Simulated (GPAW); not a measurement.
# Ti3Se (P-6m2) in GPAW: notebook, part 2 of 2

GPAW 26.7.0.

**3. Relaxation of cell and atoms, PBEsol+D3(BJ)+ATM**

run.py

```python
from ase import Atoms
from ase.calculators.mixing import SumCalculator
from ase.filters import FrechetCellFilter
from ase.io import write
from ase.optimize import BFGS
from dftd3.ase import DFTD3
from gpaw import GPAW, PW, setup_paths

setup_paths.insert(0, '.')

atoms = Atoms(['Se', 'Ti', 'Ti', 'Ti'],
              cell=[[3.1974455988, 0.0, 0.0],
                    [-1.5987227994, 2.7690691158, 0.0],
                    [0.0, 0.0, 7.942745]],
              scaled_positions=[[0.0, 0.0, 0.0],
                                [0.6666666667, 0.3333333333, 0.5],
                                [0.3333333333, 0.6666666667, 0.772902],
                                [0.3333333333, 0.6666666667, 0.227098]],
              pbc=True)

calc = GPAW(mode=PW(600),
            xc='PBEsol',
            kpts={'size': (6, 6, 3), 'gamma': True},
            occupations={'name': 'fermi-dirac', 'width': 0.05},
            nbands=39,
            convergence={'density': 1e-05, 'forces': 0.0001},
            maxiter=150,
            txt='gpaw.txt')
atoms.calc = SumCalculator([calc, DFTD3(damping='d3bj', params_tweaks=dict(method='pbesol', atm=True))])
opt = BFGS(FrechetCellFilter(atoms), trajectory='relax.traj', logfile='-')
done = opt.run(fmax=0.02, steps=60)
calc.write('gs.gpw')
write('result.traj', atoms)
print('Converged:', done)
print('Cell:', atoms.cell.cellpar().round(4))
print('Volume:', round(atoms.get_volume(), 4))
print(atoms.get_scaled_positions().round(5))
```

Potentials or basis: PAW data sets generated in the run's folder for this functional, pw.

The run is started by

```sh
> gpaw-setup -f PBEsol Se Ti
> OMP_NUM_THREADS=1 python run.py
```

gpaw.txt:

```text
__  _  _
 | _ |_)|_||  |
 |__||  | ||/\| - 26.7.0

Input parameters:
  mode=PW(ecut=600.0),
  convergence={'density': 1e-05, 'forces': 0.0001},
  kpts=MonkhorstPack(size=(6, 6, 3), gamma=True),
  maxiter=150,
  nbands=39,
  occupations=Occupations(name='fermi-dirac', width=0.05),
  xc=XC(name='PBEsol')

Diagonalizing LCAO Hamiltonian
Converting LCAO to pw mode

         Ti

            Ti

         Ti

       Se

Atoms  # Å, Bohr magnetons
|   | symbol |         x |        y |        z |    initial magnetic moments |
|---|--------|-----------|----------|----------|-----------------------------|
| 0 |     Se |  0.000000 | 0.000000 | 0.000000 | ( 0.0000,  0.0000,  0.0000) |
| 1 |     Ti |  1.598723 | 0.923023 | 3.971373 | ( 0.0000,  0.0000,  0.0000) |
| 2 |     Ti | -0.000000 | 1.846046 | 6.138963 | ( 0.0000,  0.0000,  0.0000) |
| 3 |     Ti | -0.000000 | 1.846046 | 1.803782 | ( 0.0000,  0.0000,  0.0000) |

Unit cell  # Å
| periodic |         x |        y |        z |  lengths |     angles |
|----------|-----------|----------|----------|----------|------------|
|      yes |  3.197446 | 0.000000 | 0.000000 | 3.197446 |  90.000000 |
|      yes | -1.598723 | 2.769069 | 0.000000 | 3.197446 |  90.000000 |
|      yes |  0.000000 | 0.000000 | 7.942745 | 7.942745 | 120.000000 |

Number of symmetries: 12
Symmetry operations  # r_c * U_cc + t_c -> r_c
|    | kind |            matrix            |
|----|------|------------------------------|
|  0 |  σ   |  1, 1, 0,  0,-1, 0,  0, 0, 1 |
|  1 |  C2  |  1, 1, 0,  0,-1, 0,  0, 0,-1 |
|  2 |  E   |  1, 0, 0,  0, 1, 0,  0, 0, 1 |
|  3 |  σ   |  1, 0, 0,  0, 1, 0,  0, 0,-1 |
|  4 |  C3  |  0, 1, 0, -1,-1, 0,  0, 0, 1 |
|  5 |  S3  |  0, 1, 0, -1,-1, 0,  0, 0,-1 |
|  6 |  σ   |  0,-1, 0, -1, 0, 0,  0, 0, 1 |
|  7 |  C2  |  0,-1, 0, -1, 0, 0,  0, 0,-1 |
|  8 |  σ   | -1, 0, 0,  1, 1, 0,  0, 0, 1 |
|  9 |  C2  | -1, 0, 0,  1, 1, 0,  0, 0,-1 |
| 10 |  C3  | -1,-1, 0,  1, 0, 0,  0, 0, 1 |
| 11 |  S3  | -1,-1, 0,  1, 0, 0,  0, 0,-1 |
[... 188 lines left out ...]
|         25 |        10.161 |     0.000 |
|         26 |        10.161 |     0.000 |
|        ... |               |           |
|         38 |        21.171 |     0.000 |

No gap
No difference between direct/indirect transitions

Stress tensor  # eV/Ang^3
|         x |        y |        z |
|-----------|----------|----------|
|  0.028221 | 0.000000 | 0.000000 |
| -0.000000 | 0.028221 | 0.000000 |
|  0.000000 | 0.000000 | 0.030883 |

Forces  # eV/Ang
|       x |        y |        z |
|---------|----------|----------|
| 0.00000 |  0.00000 |  0.00000 |  # Se   0
| 0.00000 | -0.00000 |  0.00000 |  # Ti   1
| 0.00000 | -0.00000 |  0.09089 |  # Ti   2
| 0.00000 | -0.00000 | -0.09089 |  # Ti   3

Interpolating wave functions to new cell

         Ti

            Ti
[... 5 lines left out ...]
Atoms  # Å, Bohr magnetons
|   | symbol |         x |        y |         z |    initial magnetic moments |
|---|--------|-----------|----------|-----------|-----------------------------|
| 0 |     Se | -0.000000 | 0.000000 | -0.000000 | ( 0.0000,  0.0000,  0.0000) |
| 1 |     Ti |  1.593212 | 0.919842 |  3.957103 | ( 0.0000,  0.0000,  0.0000) |
| 2 |     Ti | -0.000000 | 1.839683 |  6.118257 | ( 0.0000,  0.0000,  0.0000) |
| 3 |     Ti | -0.000000 | 1.839683 |  1.795949 | ( 0.0000,  0.0000,  0.0000) |

Unit cell  # Å
| periodic |         x |        y |        z |  lengths |     angles |
|----------|-----------|----------|----------|----------|------------|
|      yes |  3.186424 | 0.000000 | 0.000000 | 3.186424 |  90.000000 |
|      yes | -1.593212 | 2.759525 | 0.000000 | 3.186424 |  90.000000 |
|      yes |  0.000000 | 0.000000 | 7.914206 | 7.914206 | 120.000000 |

Number of symmetries: 12
Symmetry operations  # r_c * U_cc + t_c -> r_c
|    | kind |            matrix            |
|----|------|------------------------------|
|  0 |  σ   |  1, 1, 0,  0,-1, 0,  0, 0, 1 |
|  1 |  C2  |  1, 1, 0,  0,-1, 0,  0, 0,-1 |
|  2 |  E   |  1, 0, 0,  0, 1, 0,  0, 0, 1 |
|  3 |  σ   |  1, 0, 0,  0, 1, 0,  0, 0,-1 |
|  4 |  C3  |  0, 1, 0, -1,-1, 0,  0, 0, 1 |
|  5 |  S3  |  0, 1, 0, -1,-1, 0,  0, 0,-1 |
|  6 |  σ   |  0,-1, 0, -1, 0, 0,  0, 0, 1 |
|  7 |  C2  |  0,-1, 0, -1, 0, 0,  0, 0,-1 |
|  8 |  σ   | -1, 0, 0,  1, 1, 0,  0, 0, 1 |
|  9 |  C2  | -1, 0, 0,  1, 1, 0,  0, 0,-1 |
| 10 |  C3  | -1,-1, 0,  1, 0, 0,  0, 0, 1 |
| 11 |  S3  | -1,-1, 0,  1, 0, 0,  0, 0,-1 |
[... 186 lines left out ...]
|         25 |        10.303 |     0.000 |
|         26 |        10.303 |     0.000 |
|        ... |               |           |
|         38 |        21.336 |     0.000 |

No gap
No difference between direct/indirect transitions

Stress tensor  # eV/Ang^3
|         x |         y |        z |
|-----------|-----------|----------|
|  0.021414 | -0.000000 | 0.000000 |
| -0.000000 |  0.021414 | 0.000000 |
|  0.000000 |  0.000000 | 0.022774 |

Forces  # eV/Ang
|        x |       y |        z |
|----------|---------|----------|
| -0.00000 | 0.00000 |  0.00000 |  # Se   0
|  0.00000 | 0.00000 |  0.00000 |  # Ti   1
|  0.00000 | 0.00000 |  0.04367 |  # Ti   2
| -0.00000 | 0.00000 | -0.04367 |  # Ti   3

Interpolating wave functions to new cell

         Ti

            Ti
[... 422 lines left out ...]
SCF iterations
|iter     | |      energy | eigst |  dens |force |
|---------|-|-------------|-------|-------|------|
|iter:   1| |  -27.429858 | -1.38 |       |      |
|iter:   2| |  -27.384717 | -3.41 | -1.86 |      |
|iter:   3| |  -27.381605 | -4.48 | -2.37 |      |
|iter:   4| |  -27.377887c| -3.96 | -2.43 |      |
|iter:   5| |  -27.377108c| -4.38 | -2.66 |      |
|iter:   6| |  -27.376664c| -4.47 | -2.85 |      |
|iter:   7| |  -27.376654c| -5.28 | -3.27 |      |
|iter:   8| |  -27.376647c| -6.01 | -3.56 |      |
|iter:   9| |  -27.376646c| -7.68c| -4.35 |      |
|iter:  10| |  -27.376647c| -7.57c| -4.75 |      |
|iter:  11| |  -27.376647c| -8.16c| -5.50c|      |
|iter:  12| |  -27.376647c| -8.77c| -6.02c|-3.71 |
|iter:  13| |  -27.376647c| -9.28c| -6.43c|-4.35c|

Converged in 13 steps
Energy contributions relative to reference atoms: (reference = -135651.574548)

Energy contributions:
  Kinetic:          38.165476
  Coulomb:         -34.077621
  Zero:             -0.001274
  External:          0.000000
  Xc:              -31.449839
  Entropy:          -0.026777
  Spinorbit:         0.000000
  ----------------------------
  Free energy:     -27.390035
  Extrapolated:    -27.376647
[... 1285 lines left out ...]
Stress tensor  # eV/Ang^3
|         x |         y |         z |
|-----------|-----------|-----------|
| -0.030573 |  0.000000 |  0.000000 |
|  0.000000 | -0.030573 |  0.000000 |
|  0.000000 |  0.000000 | -0.033118 |

Forces  # eV/Ang
|        x |       y |        z |
|----------|---------|----------|
|  0.00000 | 0.00000 |  0.00000 |  # Se   0
| -0.00000 | 0.00000 |  0.00000 |  # Ti   1
|  0.00000 | 0.00000 |  0.00305 |  # Ti   2
|  0.00000 | 0.00000 | -0.00305 |  # Ti   3

Interpolating wave functions to new cell

         Ti

            Ti
[... 420 lines left out ...]
SCF iterations
|iter     | |      energy | eigst |  dens |force |
|---------|-|-------------|-------|-------|------|
|iter:   1| |  -27.371222 | -2.81 |       |      |
|iter:   2| |  -27.370226 | -4.92 | -2.67 |      |
|iter:   3| |  -27.370117c| -5.97 | -3.09 |      |
|iter:   4| |  -27.369998c| -5.60 | -3.15 |      |
|iter:   5| |  -27.369950c| -5.97 | -3.34 |      |
|iter:   6| |  -27.369913c| -6.17 | -3.53 |      |
|iter:   7| |  -27.369900c| -7.23 | -3.86 |      |
|iter:   8| |  -27.369896c| -7.52c| -4.19 |      |
|iter:   9| |  -27.369898c| -7.94c| -4.71 |      |
|iter:  10| |  -27.369898c| -8.49c| -5.31c|      |
|iter:  11| |  -27.369898c| -9.17c| -5.94c|-3.70 |
|iter:  12| |  -27.369898c| -9.74c| -6.53c|-4.99c|

Converged in 12 steps
Energy contributions relative to reference atoms: (reference = -135651.574548)

Energy contributions:
  Kinetic:          38.300777
  Coulomb:         -34.101276
  Zero:             -0.000339
  External:          0.000000
  Xc:              -31.555739
  Entropy:          -0.026642
  Spinorbit:         0.000000
  ----------------------------
  Free energy:     -27.383219
  Extrapolated:    -27.369898
[... 31 lines left out ...]
Stress tensor  # eV/Ang^3
|         x |         y |         z |
|-----------|-----------|-----------|
| -0.031512 |  0.000000 |  0.000000 |
|  0.000000 | -0.031512 |  0.000000 |
|  0.000000 |  0.000000 | -0.031724 |

Forces  # eV/Ang
|       x |        y |        z |
|---------|----------|----------|
| 0.00000 |  0.00000 |  0.00000 |  # Se   0
| 0.00000 |  0.00000 |  0.00000 |  # Ti   1
| 0.00000 | -0.00000 | -0.00775 |  # Ti   2
| 0.00000 | -0.00000 |  0.00775 |  # Ti   3

# Writing to gs.gpw (mode='')
```

It took 4.3 min on 1 thread of Arm Neoverse V2, shared host; peak memory 0.28 GiB.

What came out:

| Quantity | Value |
| --- | --- |
| Free energy | -29.5498 eV |
| Relaxed volume | 16.23 Å³/atom |
| Relaxed cell | a = 3.107 Å, b = 3.107 Å, c = 7.764 Å, α = 90.00°, β = 90.00°, γ = 120.00° |
| Space group after relaxing (to 0.05 Å) | P-6m2 (No. 187) |
| Energy gained by relaxing | 34.0 meV/atom |
| Ionic steps | 11 |
| Pressure after relaxing | 0.1 GPa |
| Largest force after relaxing | 0.004 eV/Å |
| Band gap on the k mesh | none (metal or under the smearing width) |
| Dispersion energy per atom | -0.542 eV |

Forces on the atoms (eV/Å):
```
Se   0.000  0.000  0.000
Ti   0.000  0.000  0.000
Ti   0.000  0.000 -0.004
Ti   0.000  0.000  0.004
```

Step by step:
```tsv
step	energy change (eV)	largest force (eV/Å)	pressure (GPa)	volume (Å³)
1	0.0000	0.0949	-8.94	70.32
2	-0.0358	0.0477	-7.86	69.59
3	-0.1293	0.2770	0.59	64.91
4	-0.1331	0.2069	-0.13	65.22
5	-0.1357	0.1083	-0.45	65.30
6	-0.1367	0.0025	-0.33	65.16
7	-0.1363	0.0152	-0.09	65.02
8	-0.1361	0.0123	0.03	64.96
9	-0.1359	0.0071	0.11	64.92
10	-0.1358	0.0004	0.18	64.89
11	-0.1360	0.0037	0.14	64.90
```

Final structure:
```yaml
crystal:
  lattice:
    - [3.10688, 0.00000, 0.00000]
    - [-1.55344, 2.69064, 0.00000]
    - [0.00000, 0.00000, 7.76402]
  atoms:
    - { symbol: Se, position: [0.00000, 0.00000, 0.00000] }
    - { symbol: Ti, position: [0.66667, 0.33333, 0.50000] }
    - { symbol: Ti, position: [0.33333, 0.66667, 0.77113] }
    - { symbol: Ti, position: [0.33333, 0.66667, 0.22887] }
```

Levels at points of the mesh, in eV from the Fermi level:
```tsv
k point	band 19	band 20	band 21	band 22	band 23	band 24
(0.00, 0.00, 0.00)	-0.10	0.20	0.20	0.35	0.35	1.12
(0.50, 0.50, 0.00)	-1.68	-0.59	-0.44	0.23	0.94	0.99
```

Caveat: the k mesh is coarse (spacing up to 0.38 Å⁻¹), so the values aren't converged; the real-space grid changes only in steps as the cell moves; pairwise dispersion overbinds metals, which lowers pressure and volume.

**4. Relaxation of cell and atoms, PBEsol+D4**

run.py: that of step 3 with these lines changed.

```diff
@@ -5,3 +5,3 @@
 from ase.optimize import BFGS
-from dftd3.ase import DFTD3
+from dftd4.ase import DFTD4
 from gpaw import GPAW, PW, setup_paths
@@ -28,3 +28,3 @@
             txt='gpaw.txt')
-atoms.calc = SumCalculator([calc, DFTD3(damping='d3bj', params_tweaks=dict(method='pbesol', atm=True))])
+atoms.calc = SumCalculator([calc, DFTD4(method='pbesol')])
 opt = BFGS(FrechetCellFilter(atoms), trajectory='relax.traj', logfile='-')
```

Potentials or basis: PAW data sets generated in the run's folder for this functional, pw.

The run is started by

```sh
> gpaw-setup -f PBEsol Se Ti
> OMP_NUM_THREADS=1 python run.py
```

gpaw.txt:

```text
__  _  _
 | _ |_)|_||  |
 |__||  | ||/\| - 26.7.0

Input parameters:
  mode=PW(ecut=600.0),
  convergence={'density': 1e-05, 'forces': 0.0001},
  kpts=MonkhorstPack(size=(6, 6, 3), gamma=True),
  maxiter=150,
  nbands=39,
  occupations=Occupations(name='fermi-dirac', width=0.05),
  xc=XC(name='PBEsol')

Diagonalizing LCAO Hamiltonian
Converting LCAO to pw mode

         Ti

            Ti

         Ti

       Se

Atoms  # Å, Bohr magnetons
|   | symbol |         x |        y |        z |    initial magnetic moments |
|---|--------|-----------|----------|----------|-----------------------------|
| 0 |     Se |  0.000000 | 0.000000 | 0.000000 | ( 0.0000,  0.0000,  0.0000) |
[... 1400 lines left out ...]

Energy contributions:
  Kinetic:          32.991128
  Coulomb:         -30.157295
  Zero:              0.004823
  External:          0.000000
  Xc:              -30.238599
  Entropy:          -0.028063
  Spinorbit:         0.000000
  ----------------------------
  Free energy:     -27.428005
  Extrapolated:    -27.413974
[... 54 lines left out ...]
       Se

Atoms  # Å, Bohr magnetons
|   | symbol |        x |         y |         z |    initial magnetic moments |
|---|--------|----------|-----------|-----------|-----------------------------|
| 0 |     Se | 0.000000 | -0.000000 | -0.000000 | ( 0.0000,  0.0000,  0.0000) |
| 1 |     Ti | 1.570211 |  0.906562 |  3.904166 | ( 0.0000,  0.0000,  0.0000) |
| 2 |     Ti | 0.000000 |  1.813123 |  6.027688 | ( 0.0000,  0.0000,  0.0000) |
| 3 |     Ti | 0.000000 |  1.813123 |  1.780643 | ( 0.0000,  0.0000,  0.0000) |

Unit cell  # Å
| periodic |         x |        y |         z |  lengths |     angles |
|----------|-----------|----------|-----------|----------|------------|
|      yes |  3.140421 | 0.000000 |  0.000000 | 3.140421 |  90.000000 |
|      yes | -1.570210 | 2.719685 | -0.000000 | 3.140421 |  90.000000 |
|      yes |  0.000000 | 0.000000 |  7.808332 | 7.808332 | 119.999982 |

Number of symmetries: 4
Symmetry operations  # r_c * U_cc + t_c -> r_c
|   | kind |            matrix            |
|---|------|------------------------------|
| 0 |  E   |  1, 0, 0,  0, 1, 0,  0, 0, 1 |
| 1 |  σ   |  1, 0, 0,  0, 1, 0,  0, 0,-1 |
| 2 |  σ   |  0,-1, 0, -1, 0, 0,  0, 0, 1 |
| 3 |  C2  |  0,-1, 0, -1, 0, 0,  0, 0,-1 |
[... 201 lines left out ...]
Forces  # eV/Ang
|        x |        y |        z |
|----------|----------|----------|
| -0.00000 |  0.00000 |  0.00000 |  # Se   0
|  0.00000 | -0.00000 |  0.00000 |  # Ti   1
|  0.00000 | -0.00000 |  0.00442 |  # Ti   2
|  0.00000 | -0.00000 | -0.00442 |  # Ti   3

# Writing to gs.gpw (mode='')
```

Run time: 5.1 min. Hardware: 1 thread of Arm Neoverse V2, shared host; peak memory 0.35 GiB.

What came out:

| Item | Value |
| --- | --- |
| Free energy | -28.0911 eV |
| Relaxed volume | 16.67 Å³/atom |
| Relaxed cell | a = 3.140 Å, b = 3.140 Å, c = 7.808 Å, α = 90.00°, β = 90.00°, γ = 120.00° |
| Space group after relaxing (to 0.05 Å) | P-6m2 (No. 187) |
| Energy gained by relaxing | 14.1 meV/atom |
| Ionic steps | 7 |
| Pressure after relaxing | 0.0 GPa |
| Largest force after relaxing | 0.008 eV/Å |
| Band gap on the k mesh | none (metal or under the smearing width) |
| Dispersion energy per atom | -0.166 eV |

Forces in eV/Å, atoms in the order of the input:
```
Se   0.000  0.000  0.000
Ti   0.000  0.000  0.000
Ti   0.000  0.000  0.008
Ti   0.000  0.000 -0.008
```

The path:
```tsv
step	energy change (eV)	largest force (eV/Å)	pressure (GPa)	volume (Å³)
1	0.0000	0.0948	-6.03	70.32
2	-0.0157	0.0583	-5.27	69.83
3	-0.0540	0.1731	0.17	66.74
4	-0.0553	0.1356	-0.11	66.85
5	-0.0569	0.0428	-0.32	66.89
6	-0.0568	0.0026	-0.17	66.77
7	-0.0566	0.0082	-0.03	66.69
```

Final structure:
```yaml
crystal:
  lattice:
    - [3.14042, 0.00000, 0.00000]
    - [-1.57021, 2.71968, 0.00000]
    - [0.00000, 0.00000, 7.80833]
  atoms:
    - { symbol: Se, position: [0.00000, 0.00000, 0.00000] }
    - { symbol: Ti, position: [0.66667, 0.33333, 0.50000] }
    - { symbol: Ti, position: [0.33333, 0.66667, 0.77196] }
    - { symbol: Ti, position: [0.33333, 0.66667, 0.22804] }
```

Caveat: the k mesh is coarse (spacing up to 0.38 Å⁻¹), so the values aren't converged; the real-space grid changes only in steps as the cell moves; pairwise dispersion overbinds metals, which lowers pressure and volume.

**5. Summary**

| level | gap on the mesh (eV) | pressure (GPa) | relaxed volume (Å³/atom) |
| --- | --- | --- | --- |
| PBEsol+D3(BJ) | none | 0.0 | 16.11 |
| PBEsol+D3(BJ)+ATM | none | 0.1 | 16.23 |
| PBEsol+D4 | none | 0.0 | 16.67 |

Alike in all rows: task relaxation of cell and atoms; potentials or basis PAW data sets generated in the run's folder for this functional, pw; no spin polarisation; cell relaxed; k mesh 6 × 6 × 3; cutoff (eV) 600; smearing fermi-dirac 0.05 eV; the mesh is coarse, so values aren't converged.

Caveats: all runs use coarse meshes; the real-space grid changes only in steps as the cell moves; pairwise dispersion overbinds metals, which lowers pressure and volume.

Absolute energies hang on the potentials; compare differences alone.
